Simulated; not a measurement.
# BN, B71N72 defect cell: relaxing cell and atoms, relaxing the atoms and single point, part 3 of 4

Aim: for BN, B71N72 defect cell, 5 runs in a chain (relaxing cell and atoms, relaxing the atoms and single point).

DFT PBE+D3(BJ), scalar-relativistic, plane waves, PAW, and further levels as typed in the inputs. The steps go on from the part before.

### 4 Relaxing the atoms

The COD entry's cell or inner coordinates are ideal or old and differ from later refinements, so a difference from it is no clean test against experiment.

It takes the final geometry of step 3.

The input, input.yaml:

```yaml
crystal:
  lattice:
    - [15.0113229044, 0.0, 0.0]
    - [-7.5056614522, 13.0001869796, 0.0]
    - [0.0, 0.0, 6.2870239995]
  atoms:
    - { symbol: B, position: [0.0552312435, 0.2761938219, 0.25] }
    - { symbol: B, position: [0.0556230403, 0.4442674368, 0.25] }
    - { symbol: B, position: [0.0556341677, 0.6111504172, 0.25] }
    - { symbol: B, position: [0.0556230403, 0.7780222701, 0.25] }
    - { symbol: B, position: [0.0552312435, 0.9457040882, 0.25] }
    - { symbol: B, position: [0.220923405, 0.1113966431, 0.25] }
    - { symbol: B, position: [0.220923405, 0.2761934285, 0.25] }
    - { symbol: B, position: [0.2220422053, 0.4441237724, 0.25] }
    - { symbol: B, position: [0.2222504883, 0.6110724145, 0.25] }
    - { symbol: B, position: [0.2222504883, 0.7778447405, 0.25] }
    - { symbol: B, position: [0.2220422053, 0.9445850995, 0.25] }
    - { symbol: B, position: [0.3886048433, 0.1110041943, 0.25] }
    - { symbol: B, position: [0.3886089286, 0.2776377976, 0.25] }
    - { symbol: B, position: [0.3886048433, 0.4442673156, 0.25] }
    - { symbol: B, position: [0.3887822697, 0.6110723377, 0.25] }
    - { symbol: B, position: [0.3888623624, 0.7777645146, 0.25] }
    - { symbol: B, position: [0.3887822697, 0.9443765986, 0.25] }
    - { symbol: B, position: [0.5554766004, 0.1109929644, 0.25] }
    - { symbol: B, position: [0.5554116229, 0.277665621, 0.25] }
    - { symbol: B, position: [0.5554116229, 0.4444126686, 0.25] }
    - { symbol: B, position: [0.5554766004, 0.6111503027, 0.25] }
    - { symbol: B, position: [0.5555543986, 0.7778445799, 0.25] }
    - { symbol: B, position: [0.5555543986, 0.9443764854, 0.25] }
    - { symbol: B, position: [0.7223596488, 0.1110040419, 0.25] }
    - { symbol: B, position: [0.7222145869, 0.2776655604, 0.25] }
    - { symbol: B, position: [0.7221959201, 0.4444312934, 0.25] }
    - { symbol: B, position: [0.7222145869, 0.6112156932, 0.25] }
    - { symbol: B, position: [0.7223596488, 0.7780222736, 0.25] }
    - { symbol: B, position: [0.7225030682, 0.9445848674, 0.25] }
    - { symbol: B, position: [0.8904340011, 0.1113964168, 0.25] }
    - { symbol: B, position: [0.8889897456, 0.2776376708, 0.25] }
    - { symbol: B, position: [0.88896158, 0.4444126298, 0.25] }
    - { symbol: B, position: [0.88896158, 0.6112156169, 0.25] }
    - { symbol: B, position: [0.8889897456, 0.7780187414, 0.25] }
    - { symbol: B, position: [0.8904340011, 0.945704251, 0.25] }
    - { symbol: B, position: [0.1108646078, 0.0558415456, 0.75] }
    - { symbol: B, position: [0.1108646078, 0.2216897289, 0.75] }
    - { symbol: B, position: [0.1109237825, 0.3884462528, 0.75] }
    - { symbol: B, position: [0.1110102678, 0.5553930453, 0.75] }
    - { symbol: B, position: [0.1110102678, 0.7222838891, 0.75] }
    - { symbol: B, position: [0.1109237825, 0.8891441964, 0.75] }
    - { symbol: B, position: [0.2775606286, 0.0557814973, 0.75] }
    - { symbol: B, position: [0.2775444846, 0.2221055756, 0.75] }
    - { symbol: B, position: [0.2775606286, 0.3884457979, 0.75] }
    - { symbol: B, position: [0.2776530525, 0.5552674211, 0.75] }
    - { symbol: B, position: [0.2777181536, 0.7221924101, 0.75] }
    - { symbol: B, position: [0.2776530525, 0.889052298, 0.75] }
    - { symbol: B, position: [0.4444213184, 0.0556954044, 0.75] }
    - { symbol: B, position: [0.4443971112, 0.22229171, 0.75] }
    - { symbol: B, position: [0.4443971112, 0.3887720678, 0.75] }
    - { symbol: B, position: [0.4444213184, 0.5553925807, 0.75] }
    - { symbol: B, position: [0.444512654, 0.722192171, 0.75] }
    - { symbol: B, position: [0.444512654, 0.8889871496, 0.75] }
    - { symbol: B, position: [0.6113120866, 0.0556950983, 0.75] }
    - { symbol: B, position: [0.6111722475, 0.2223050603, 0.75] }
    - { symbol: B, position: [0.611137789, 0.3889022278, 0.75] }
    - { symbol: B, position: [0.6111722475, 0.5555338538, 0.75] }
    - { symbol: B, position: [0.6113120866, 0.7222836549, 0.75] }
    - { symbol: B, position: [0.6114371147, 0.8890518907, 0.75] }
    - { symbol: B, position: [0.7782591175, 0.0557811672, 0.75] }
    - { symbol: B, position: [0.7779338284, 0.2222911534, 0.75] }
    - { symbol: B, position: [0.7778039557, 0.3889019585, 0.75] }
    - { symbol: B, position: [0.7778039557, 0.5555686639, 0.75] }
    - { symbol: B, position: [0.7779338284, 0.7223093417, 0.75] }
    - { symbol: B, position: [0.7782591175, 0.889144617, 0.75] }
    - { symbol: B, position: [0.9450172698, 0.0558419682, 0.75] }
    - { symbol: B, position: [0.9446002626, 0.2221059934, 0.75] }
    - { symbol: B, position: [0.9444142777, 0.3887720981, 0.75] }
    - { symbol: B, position: [0.9444007021, 0.5555336844, 0.75] }
    - { symbol: B, position: [0.9444142777, 0.7223088462, 0.75] }
    - { symbol: B, position: [0.9446002626, 0.8891609358, 0.75] }
    - { symbol: "N", position: [0.0555822197, 0.1111244432, 0.75] }
    - { symbol: "N", position: [0.055463077, 0.2778100245, 0.75] }
    - { symbol: "N", position: [0.0554964769, 0.4444553498, 0.75] }
    - { symbol: "N", position: [0.0555242233, 0.611095445, 0.75] }
    - { symbol: "N", position: [0.0554964769, 0.7777077938, 0.75] }
    - { symbol: "N", position: [0.055463077, 0.9443197191, 0.75] }
    - { symbol: "N", position: [0.2223854564, 0.1112420738, 0.75] }
    - { symbol: "N", position: [0.2223854564, 0.2778100493, 0.75] }
    - { symbol: "N", position: [0.2222229859, 0.4444073588, 0.75] }
    - { symbol: "N", position: [0.2222129304, 0.6110938669, 0.75] }
    - { symbol: "N", position: [0.2222129304, 0.7777857302, 0.75] }
    - { symbol: "N", position: [0.2222229859, 0.9444822938, 0.75] }
    - { symbol: "N", position: [0.388997447, 0.1112092526, 0.75] }
    - { symbol: "N", position: [0.389119181, 0.2778929238, 0.75] }
    - { symbol: "N", position: [0.388997447, 0.4444548611, 0.75] }
    - { symbol: "N", position: [0.3889196074, 0.6110936351, 0.75] }
    - { symbol: "N", position: [0.3889145871, 0.7777906269, 0.75] }
    - { symbol: "N", position: [0.3889196074, 0.944492639, 0.75] }
    - { symbol: "N", position: [0.5556100414, 0.1111814977, 0.75] }
    - { symbol: "N", position: [0.5556798585, 0.2778593944, 0.75] }
    - { symbol: "N", position: [0.5556798585, 0.4444871308, 0.75] }
    - { symbol: "N", position: [0.5556100414, 0.6110952103, 0.75] }
    - { symbol: "N", position: [0.5556112416, 0.7777854673, 0.75] }
    - { symbol: "N", position: [0.5556112416, 0.944492441, 0.75] }
    - { symbol: "N", position: [0.7222500863, 0.1112087369, 0.75] }
    - { symbol: "N", position: [0.7222190759, 0.2778590067, 0.75] }
    - { symbol: "N", position: [0.7222486505, 0.4444576586, 0.75] }
    - { symbol: "N", position: [0.7222190759, 0.6110267359, 0.75] }
    - { symbol: "N", position: [0.7222500863, 0.7777080161, 0.75] }
    - { symbol: "N", position: [0.722297616, 0.9444821413, 0.75] }
    - { symbol: "N", position: [0.8888963303, 0.1112424418, 0.75] }
    - { symbol: "N", position: [0.8888130951, 0.2778929663, 0.75] }
    - { symbol: "N", position: [0.888846727, 0.4444869609, 0.75] }
    - { symbol: "N", position: [0.888846727, 0.6110264328, 0.75] }
    - { symbol: "N", position: [0.8888130951, 0.7775867955, 0.75] }
    - { symbol: "N", position: [0.8888963303, 0.9443205552, 0.75] }
    - { symbol: "N", position: [0.1137078016, 0.0529202634, 0.25], spin: 0.666667 }
    - { symbol: "N", position: [0.1137078016, 0.2274542049, 0.25], spin: 0.666667 }
    - { symbol: "N", position: [0.1112004828, 0.3893978039, 0.25] }
    - { symbol: "N", position: [0.1111924591, 0.5557050922, 0.25] }
    - { symbol: "N", position: [0.1111924591, 0.7221540336, 0.25] }
    - { symbol: "N", position: [0.1112004828, 0.8884693455, 0.25] }
    - { symbol: "N", position: [0.2781577576, 0.0554267685, 0.25] }
    - { symbol: "N", position: [0.2786751726, 0.2226709196, 0.25] }
    - { symbol: "N", position: [0.2781577576, 0.3893976558, 0.25] }
    - { symbol: "N", position: [0.2778579577, 0.5557555842, 0.25] }
    - { symbol: "N", position: [0.2778208124, 0.7222437395, 0.25] }
    - { symbol: "N", position: [0.2778579577, 0.8887690402, 0.25] }
    - { symbol: "N", position: [0.4444729048, 0.0554345651, 0.25] }
    - { symbol: "N", position: [0.4446788076, 0.2222575943, 0.25] }
    - { symbol: "N", position: [0.4446788076, 0.38908788, 0.25] }
    - { symbol: "N", position: [0.4444729048, 0.5557050064, 0.25] }
    - { symbol: "N", position: [0.4443830194, 0.722243661, 0.25] }
    - { symbol: "N", position: [0.4443830194, 0.8888060251, 0.25] }
    - { symbol: "N", position: [0.6109217833, 0.0554344942, 0.25] }
    - { symbol: "N", position: [0.6110678919, 0.2221752717, 0.25] }
    - { symbol: "N", position: [0.6111368217, 0.3889017442, 0.25] }
    - { symbol: "N", position: [0.6110678919, 0.5555592868, 0.25] }
    - { symbol: "N", position: [0.6109217833, 0.7221539557, 0.25] }
    - { symbol: "N", position: [0.610871086, 0.8887688763, 0.25] }
    - { symbol: "N", position: [0.7772293486, 0.0554265583, 0.25] }
    - { symbol: "N", position: [0.7775394487, 0.222257469, 0.25] }
    - { symbol: "N", position: [0.7777254159, 0.3889016916, 0.25] }
    - { symbol: "N", position: [0.7777254159, 0.555490391, 0.25] }
    - { symbol: "N", position: [0.7775394487, 0.7219486463, 0.25] }
    - { symbol: "N", position: [0.7772293486, 0.8884694569, 0.25] }
    - { symbol: "N", position: [0.9391724763, 0.0529195715, 0.25], spin: 0.666666 }
    - { symbol: "N", position: [0.9439569071, 0.2226707386, 0.25] }
    - { symbol: "N", position: [0.944369619, 0.3890878095, 0.25] }
    - { symbol: "N", position: [0.9444517961, 0.5555592314, 0.25] }
    - { symbol: "N", position: [0.944369619, 0.7219484762, 0.25] }
    - { symbol: "N", position: [0.9439569071, 0.8879528352, 0.25] }
magnetization:
  spin_polarized: true
total_charge: -1
scf:
  occupations:
    method: explicit
    values: { up: [[1, 1, 1]], down: [[0, 0.5, 0.5]] }
  n_extra_bands: 6
output:
  forces: true
  stress: false
  eigenvalues: true
kpoints:
  mp_grid: { grid: [1, 1, 1] }
hamiltonian:
  xc: pbe
  dispersion: d3bj
relax:
  f_tol: 0.01
  max_steps: 60
```

Command:

```console
$ dft run input.yaml --threads 8 --pin off --max-ram 20480MiB --backend cpu --events-out ev --progress --plain --runs-dir out
```

What it wrote, cut to the lines that bear on the results:

```text
Warning: RAYON_NUM_THREADS=8 ignored (pool sized by the plan → 8); use --threads N
scf.n_extra_bands = 6 over 288 filled bands (N_el = 574.0): the run solves 294 bands
[...]
Pseudopotentials: kind: paw
Pseudopotential: B, paw, valence charge 3, recommended cutoff 420 eV (normal), B.paw
Pseudopotential: N, paw, valence charge 5, recommended cutoff 420 eV (normal), N.paw
Functional definition: PBE
[...]
Crystal: 143 atoms, lattice volume = 1226.913 Å³
[...]
    - { symbol: N, position: [0.938631550174877, 0.05264910842077189, 0.24999999999999997] }
    - { symbol: N, position: [0.9444366705518963, 0.22243172393561278, 0.24999999999999997] }
    - { symbol: N, position: [0.9445432882853116, 0.38915622746604517, 0.24999999999999997] }
    - { symbol: N, position: [0.9445594872533432, 0.5556130769600048, 0.24999999999999997] }
    - { symbol: N, position: [0.9445432882853118, 0.7220537274859332, 0.24999999999999997] }
    - { symbol: N, position: [0.9444366705518963, 0.8886716132829501, 0.24999999999999997] }
```

It took 2.2 min on 8 threads of Arm Neoverse N1, shared host; peak memory 2.6 GiB.

The steps of the relaxation:

```
step  energy from step 1 (eV/cell)  largest force component (eV/Å)
   1                        0.0000                          0.7932
   2                       -0.0516                          0.3669
   3                       -0.0634                          0.0346
   4                       -0.0635                          0.0086
```

Step 1 is the start.

### 5 Single point: HSE06

It takes the final geometry of step 3.

input.yaml, as its differences from that of step 4:

```diff
@@ -153,5 +153,3 @@
 scf:
-  occupations:
-    method: explicit
-    values: { up: [[1, 1, 1]], down: [[0, 0.5, 0.5]] }
+  occupations: { method: explicit, values: { up: [[1, 1, 1]], down: [[1, 0, 0]] } }
   n_extra_bands: 6
@@ -164,6 +162,2 @@
 hamiltonian:
-  xc: pbe
-  dispersion: d3bj
-relax:
-  f_tol: 0.01
-  max_steps: 60
+  xc: hse06
```

Command:

```console
$ dft run input.yaml --threads 8 --pin off --max-ram 20480MiB --backend cpu --events-out ev --progress --plain --runs-dir out
```

What it wrote, cut to the lines that bear on the results:

```text
Warning: RAYON_NUM_THREADS=8 ignored (pool sized by the plan → 8); use --threads N
scf.n_extra_bands = 6 over 288 filled bands (N_el = 574.0): the run solves 294 bands
[...]
[... 3 set-up lines as earlier in the session ...]
Functional definition: HSE06
[...]
Fermi energy:    4.993818 eV
[...]
--- Forces (eV/Å), atoms counted from 1 ---
  atom   1  B     -0.05217247     0.07735240     0.00000000
  atom   2  B      0.04084613     0.00213892     0.00000000
  atom   3  B      0.01774102     0.01024278     0.00000000
  atom   4  B      0.02227543     0.03430433     0.00000000
  atom   5  B      0.04090291    -0.08385889     0.00000000
  atom   6  B      0.09313616     0.00627693     0.00000000
  atom   7  B      0.05200406     0.07751981     0.00000000
  atom   8  B     -0.00008879    -0.01109615     0.00000000
[...]
--- Band table (eV) ---
[...]
```

It took 8.4 min on 8 threads of Arm Neoverse N1, shared host; peak memory 5.3 GiB.

[end of part 3 of 4]
